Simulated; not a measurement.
# NbTc: convergence with k mesh

NbTc:

```xyz
2
Lattice="1.5933 -2.2984 0.0000 1.5933 2.2984 0.0000 0.0000 0.0000 4.4145" Properties=species:S:1:pos:R:3 pbc="T T T"
Tc    1.5933    0.0000    2.2072
Nb    0.0000    0.0000    0.0000
```

The cell comes from a database or a generator and needn't be the stable form of this composition.

```yaml
Program: an electronic-structure code
Task: convergence study
Functional: r2SCAN
Potentials_or_basis: built-in PAW earlier set
Cutoff: "500 eV (not typed: the program's choice for these potentials)"
k_mesh: 3 × 3 × 2
Occupations: fermi-dirac, width 0.05 eV
Spin: no spin polarisation
```

These are the settings of the first run; the series varies k mesh, with any setting tied to it.

Hardware: 2 threads of Arm Neoverse V2, on a shared host.

Question: The values tried are 3 × 3 × 2, 4 × 4 × 3, 5 × 5 × 3, 6 × 6 × 4, 7 × 7 × 5, 9 × 9 × 6, 11 × 11 × 7, 14 × 14 × 8, 16 × 16 × 10, loosest first. From which on does the energy stay within 1 meV/atom of the tightest run that finished?

Answer: From 14 × 14 × 8 on.

| k mesh | energy less the tightest run, at zero smearing (meV/atom) | pressure (GPa) | SCF cycles | CPU time (s) | peak memory (GiB) |
| --- | --- | --- | --- | --- | --- |
| 3 × 3 × 2 | 137.08 | 1.31 | 9 | 1.8 | 0.34 |
| 4 × 4 × 3 | 12.03 | -2.83 | 11 | 2.4 | 0.35 |
| 5 × 5 × 3 | 7.94 | -3.39 | 10 | 2.5 | 0.36 |
| 6 × 6 × 4 | 1.80 | -2.00 | 9 | 3.6 | 0.38 |
| 7 × 7 × 5 | -4.15 | -2.69 | 9 | 4.1 | 0.39 |
| 9 × 9 × 6 | -1.84 | -2.79 | 9 | 7.3 | 0.42 |
| 11 × 11 × 7 | 4.62 | -2.73 | 9 | 9.8 | 0.44 |
| 14 × 14 × 8 | 0.75 | -2.61 | 9 | 18 | 0.52 |
| 16 × 16 × 10 | 0.00 | -2.72 | 9 | 28 | 0.59 |

Not settled before the last step: the pressure (to 0.1 GPa). Meshes of other sizes hit other points, so gaps and Fermi surfaces needn't settle smoothly. The tightest run that finished is the yardstick and may itself not be fully converged.

Caveat, for the tightest run too: the PAW data sets come from PBE, with cores solved anew for the run's functional, which leaves a small shift of forces and pressure.
